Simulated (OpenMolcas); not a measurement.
# Ho³⁺ among point charges: CASSCF levels and susceptibility, part 2 of 2

Aim: the splitting of the states of Ho³⁺ in the field of 8 point charges, its lowest levels with spin-orbit coupling and its magnetic susceptibility.

OpenMolcas 26.06; ANO-RCC-VDZP, DKH2, active space 10 electrons in 7 orbitals (4f), orbitals: highest spin of each parity. Surroundings: 8 point charges of -1 e arranged as a hexagonal bipyramid (D6h), 2.31 Å from the ion, with the axial distance 2.564 Å.

## 6. RASSI: spin-orbit coupling between the states

Input file a.inp:

```
&RASSI
NrOfJobIphs=3 30 103 31
1 2 3 4 5 6 7 8 9 10 11 12 13 14 15 16 17 18 19 20 21 22 23 24 25 26 27
28 29 30
1 2 3 4 5 6 7 8 9 10 11 12 13 14 15 16 17 18 19 20 21 22 23 24 25 26 27
28 29 30 31 32 33 34 35 36 37 38 39 40 41 42 43 44 45 46 47 48 49 50 51
52 53 54 55 56 57 58 59 60 61 62 63 64 65 66 67 68 69 70 71 72 73 74 75
76 77 78 79 80 81 82 83 84 85 86 87 88 89 90 91 92 93 94 95 96 97 98 99
100 101 102 103
1 2 3 4 5 6 7 8 9 10 11 12 13 14 15 16 17 18 19 20 21 22 23 24 25 26 27
28 29 30 31
IphNames
JOB001
JOB002
JOB003
EJob
SpinOrbit
DIPRint=1.0
SOCoupling=1000.0
Subsets=2
Property=9
'ANGMOM' 1 'ANGMOM' 2 'ANGMOM' 3 'MLTPL  1' 1 'MLTPL  1' 2 'MLTPL  1' 3
'AMFI' 1 'AMFI' 2 'AMFI' 3
SOProperty=3
'ANGMOM' 1 'ANGMOM' 2 'ANGMOM' 3
```

The run is started by

```bash
$ OMP_NUM_THREADS=1 MOLCAS_MEM=2252 MOLCAS_PROJECT=a pymolcas a.inp > a.log
```

The program printed:

```text
SPIN-FREE ENERGIES:
  (Shifted by EMIN (a.u.) =     -12608.9279738126)

 SF State       Relative EMIN(au)   Rel lowest level(eV)    D:o, cm**(-1)      L_eff

     1             0.0000000000        0.0000000000              0.0000         6.0
     2             0.0001660263        0.0045178064             36.4386         6.0
     3             0.0001660263        0.0045178064             36.4386         6.0
     4             0.0006034566        0.0164208915            132.4434         6.0
     5             0.0006034566        0.0164208915            132.4434         6.0
     6             0.0010134465        0.0275772847            222.4258         6.0
     7             0.0014985243        0.0407769224            328.8881         6.0
     8             0.0018809456        0.0511831370            412.8198         6.0
     9             0.0018809456        0.0511831370            412.8198         6.0
    10             0.0022779772        0.0619869167            499.9582         6.0
    11             0.0022779772        0.0619869167            499.9582         6.0
    12             0.0025572951        0.0695875452            561.2614         6.0
    13             0.0025634405        0.0697547694            562.6102         6.0
    14             0.0798327764        2.1723605125          17521.2692         3.0
    15             0.0800758886        2.1789759326          17574.6261         3.0
    16             0.0822229919        2.2374015913          18045.8608         0.0
    17             0.0824362006        2.2432032961          18092.6547         3.0
    18             0.0824362006        2.2432032961          18092.6547         3.0
    19             0.0833696901        2.2686048395          18297.5320         3.0
    20             0.0833696901        2.2686048395          18297.5320         3.0
    21             0.0837307736        2.2784304203          18376.7807         3.0
    31             0.0974503248        2.6517584277          21387.8741         7.0
    32             0.0974503248        2.6517584277          21387.8741         7.0
    33             0.0976228139        2.6564520948          21425.7311         7.0
    34             0.0976250820        2.6565138132          21426.2289         7.0
    35             0.0977555399        2.6600637542          21454.8611         7.0
    36             0.0977555399        2.6600637542          21454.8611         7.0
    37             0.0978341225        2.6622020942          21472.1080         7.0
    38             0.0978341225        2.6622020942          21472.1080         7.0
    39             0.0978585594        2.6628670568          21477.4712         7.0
    40             0.0978915000        2.6637634177          21484.7009         7.0
    41             0.0978953557        2.6638683365          21485.5471         7.0
    42             0.0978953557        2.6638683365          21485.5471         7.0
    43             0.0979039661        2.6641026374          21487.4369         7.0
    44             0.0979039661        2.6641026374          21487.4369         7.0
    45             0.0979093218        2.6642483729          21488.6123         7.0
    46             0.1232571554        3.3539980630          27051.8187         5.0
    47             0.1234037870        3.3579881112          27084.0007         5.0
    48             0.1234037870        3.3579881112          27084.0007         5.0
    49             0.1238616648        3.3704476018          27184.4932         5.0
Eigenvalues of complex Hamiltonian:
   -----------------------------------
  (Shifted by EMIN (a.u.) =     -12608.9279738126)

 SO State       Relative EMIN(au)   Rel lowest level(eV)    D:o, cm**(-1)     J-value

     1            -0.0366752687        0.0000000000              0.0000         8.0
     2            -0.0366021042        0.0019909065             16.0577         7.9
     3            -0.0366021041        0.0019909103             16.0578         7.9
     4            -0.0363978023        0.0075502443             60.8968         7.7
     5            -0.0363978021        0.0075502485             60.8969         7.7
     6            -0.0361852149        0.0133350431            107.5544         7.5
     7            -0.0359089705        0.0208520342            168.1830         7.5
     8            -0.0356346897        0.0283155967            228.3807         7.0
     9            -0.0356346897        0.0283155957            228.3807         7.0
    10            -0.0352548484        0.0386516037            311.7462         6.4
    11            -0.0352548484        0.0386516032            311.7462         6.4
    12            -0.0349207728        0.0477422639            385.0673         5.5
    13            -0.0349109049        0.0480107826            387.2331         5.5
    14            -0.0346567252        0.0549273666            443.0191         4.3
    15            -0.0346567252        0.0549273666            443.0191         4.3
    16            -0.0344703218        0.0599996606            483.9299         2.4
    17            -0.0344703218        0.0599996606            483.9299         2.4
    18            -0.0128377962        0.6486506701           5231.7205         7.0
    19            -0.0127709860        0.6504686690           5246.3836         6.9
    20            -0.0127709858        0.6504686742           5246.3837         6.9
    21            -0.0125762361        0.6557680841           5289.1263         6.7
    22            -0.0125762359        0.6557680883           5289.1263         6.7
    23            -0.0122794107        0.6638451151           5354.2719         6.4
    24            -0.0122649102        0.6642396919           5357.4544         6.4
    25            -0.0118940776        0.6743305614           5438.8428         5.8
    26            -0.0118940776        0.6743305613           5438.8428         5.8
    27            -0.0114932335        0.6852380863           5526.8179         5.1
    28            -0.0114932335        0.6852380862           5526.8179         5.1
    29            -0.0111271809        0.6951988829           5607.1571         4.0
    30            -0.0111270358        0.6952028331           5607.1890         4.0
    31            -0.0108548077        0.7026105371           5666.9362         2.2
    32            -0.0108548077        0.7026105371           5666.9362         2.2
    33             0.0043747878        1.1170289412           9009.4460         6.0
    34             0.0044439561        1.1189111067           9024.6267         5.9
    35             0.0044439562        1.1189111091           9024.6267         5.9
    36             0.0046531151        1.1246026135           9070.5318         5.7
    37             0.0046531151        1.1246026138           9070.5318         5.7
    38             0.0049549279        1.1328153591           9136.7721         5.3
    39             0.0050505926        1.1354185280           9157.7680         5.3
    40             0.0054523109        1.1463498398           9245.9350         4.6
    41             0.0054523109        1.1463498395           9245.9350         4.6
Weights of the five most important spin-orbit-free states for each spin-orbit state.

 SO State  Total energy (au)           Spin-free states, spin, and weights
 -------------------------------------------------------------------------------------------------------
    1        -0.036675       1 2.0  0.4084    2 2.0  0.2315    3 2.0  0.2315    4 2.0  0.0361    5 2.0  0.0361
    2        -0.036602       2 2.0  0.4234    1 2.0  0.3079    4 2.0  0.0799    5 2.0  0.0799    3 2.0  0.0330
    3        -0.036602       3 2.0  0.4234    1 2.0  0.3079    4 2.0  0.0799    5 2.0  0.0799    2 2.0  0.0330
    4        -0.036398       4 2.0  0.3451    3 2.0  0.1851    2 2.0  0.1851    1 2.0  0.1098    6 2.0  0.0904
    5        -0.036398       5 2.0  0.3451    3 2.0  0.1851    2 2.0  0.1851    1 2.0  0.1098    6 2.0  0.0904
    6        -0.036185       6 2.0  0.2771    5 2.0  0.2365    4 2.0  0.2365    3 2.0  0.0902    2 2.0  0.0902
    7        -0.035909       7 2.0  0.2719    4 2.0  0.1866    5 2.0  0.1866    3 2.0  0.0894    2 2.0  0.0894
    8        -0.035635       7 2.0  0.2556    9 2.0  0.1939    6 2.0  0.1889    4 2.0  0.1264    5 2.0  0.1259
    9        -0.035635       7 2.0  0.2556    8 2.0  0.1939    6 2.0  0.1889    5 2.0  0.1264    4 2.0  0.1259
   10        -0.035255       9 2.0  0.2143    8 2.0  0.2143    7 2.0  0.1947    6 2.0  0.1863   10 2.0  0.1033
   11        -0.035255       9 2.0  0.2143    8 2.0  0.2143    7 2.0  0.1947    6 2.0  0.1863   11 2.0  0.1033
   12        -0.034921       9 2.0  0.2550    8 2.0  0.2550   10 2.0  0.1834   11 2.0  0.1834   12 2.0  0.0446
```

These steps took 82 s in all on 1 thread, shared host.

States without spin-orbit coupling:

```csv
state,degeneracy,E (cm-1),free-ion L (%)
quintet,1,0,I (100)
quintet,2,36,I (100)
quintet,2,132,I (100)
quintet,1,222,I (100)
quintet,1,329,I (100)
quintet,2,413,I (100)
quintet,2,500,I (100)
quintet,1,561,I (100)
quintet,1,563,I (100)
quintet,1,17521,F (100)
quintet,1,17575,F (100)
quintet,1,18046,S (100)
quintet,2,18093,F (99)
quintet,2,18298,F (100)
quintet,1,18377,F (100)
triplet,2,21388,K (100)
triplet,1,21426,K (100)
triplet,1,21426,K (100)
triplet,2,21455,K (100)
triplet,2,21472,K (100)
triplet,1,21477,K (100)
triplet,1,21485,K (100)
triplet,2,21486,K (100)
triplet,2,21487,K (100)
```

With spin-orbit coupling:

| E (cm-1) | Degeneracy | 2S+1 | J | abs mJ (%) | g |
| --- | --- | --- | --- | --- | --- |
| 0.0 | 1 | 5 | 8.00 | 0 (99) |  |
| 16.1 | 2 | 5 | 8.00 | 1 (99) | 0.00 0.00 2.42 |
| 60.9 | 2 | 5 | 8.00 | 2 (97) | 0.00 0.00 4.57 |
| 107.6 | 1 | 5 | 8.00 | 3 (100) |  |
| 168.2 | 1 | 5 | 8.00 | 3 (100) |  |
| 228.4 | 2 | 5 | 8.00 | 4 (97) | 0.00 0.00 9.54 |
| 311.7 | 2 | 5 | 8.00 | 5 (99) | 0.00 0.00 12.36 |
| 385.1 | 1 | 5 | 8.00 | 6 (100) |  |
| 387.2 | 1 | 5 | 8.00 | 6 (99) |  |
| 443.0 | 2 | 5 | 8.00 | 7 (100) | 0.00 0.00 17.40 |
| 483.9 | 2 | 5 | 8.00 | 8 (100) | 0.00 0.00 19.88 |
| 5232 | 1 | 5 | 7.00 | 0 (100) |  |
| 5246 | 2 | 5 | 7.00 | 1 (100) | 0.00 0.00 2.39 |
| 5289 | 2 | 5 | 7.00 | 2 (100) | 0.00 0.00 4.77 |
| 5354 | 1 | 5 | 7.00 | 3 (100) |  |
| 5357 | 1 | 5 | 7.00 | 3 (100) |  |
| 5439 | 2 | 5 | 7.00 | 4 (100) | 0.00 0.00 9.45 |
| 5527 | 2 | 5 | 7.00 | 5 (100) | 0.00 0.00 11.78 |
| 5607 | 2 | 5 | 7.00 | 6 (100) | 0.00 0.00 14.10 |
| 5667 | 2 | 5 | 7.00 | 7 (100) | 0.00 0.00 16.44 |
| 9009 | 1 | 5 | 6.00 | 0 (100) |  |
| 9025 | 2 | 5 | 6.00 | 1 (100) | 0.00 0.00 2.20 |
| 9071 | 2 | 5 | 6.00 | 2 (100) | 0.00 0.00 4.35 |
| 9137 | 1 | 5 | 6.00 | 3 (100) |  |

The table of states holds 24 of 108 computed; the rest, higher up, is left out. Principal g values are given for doublets only; a zero marks a field direction without first-order Zeeman splitting.

Powder χT (cm³ K/mol): 2.40 at 2 K, 5.85 at 5 K, 9.40 at 10 K, 11.58 at 20 K, 12.97 at 50 K, 13.48 at 100 K, 13.67 at 150 K, 13.76 at 200 K, 13.82 at 250 K, 13.85 at 300 K.

Stevens parameters of the J = 8 multiplet, 484 cm⁻¹ wide (cm⁻¹): B20 = 2.556e+00, B40 = -3.324e-03, B60 = 4.388e-06, B66 = -1.839e-04.

Orbitals of the lowest block (energies include the constant potential of the surroundings):

```csv
shell,space,energy (hartree),mean occupation,⟨r²⟩ (bohr²)
1s,inactive,-2050.5835,2.000,0.000555
2s,inactive,-347.3377,2.000,0.00908
2p,inactive,-308.3126,6.000,0.00737
3s,inactive,-79.1471,2.000,0.0600
3p,inactive,-66.9061,6.000,0.0602
3d,inactive,-50.9532,10.000,0.0506
4s,inactive,-16.1539,2.000,0.304
4p,inactive,-12.0084,6.000,0.343
4d,inactive,-6.2026,10.000,0.413
4f,RAS2,,10.000,0.762
5s,inactive,-1.5871,2.000,1.84
5p,inactive,-0.4720,6.000,2.45
```

## 7. Summary of results

The summary covers parts 1 to 2.

| quantity | value |
| --- | --- |
| method | CASSCF |
| spin-free ground state | quintet, 1-fold in its orbital part |
| first state of the same spin within the active space | quintet at 36.4 cm⁻¹ |
| lowest level | 1-fold |
| next level | 16.1 cm⁻¹ |
| χT at 300 K | 13.85 cm³ K/mol |
| effective moment at 300 K | 10.53 μB |

What this shows: The spin-free ground state (quintet) comes to 100 % from free-ion I terms and keeps the highest spin of the shell. The triplets, singlets rest on orbitals optimised for another spin in at least one step, which raises them against the optimised states. Not all states of the active space went into the spin-orbit step. High states of lower spin are left out of the spin-orbit mixing, and CASSCF puts spin-flip levels too high. This is an electrostatic model: the charges have no orbitals.
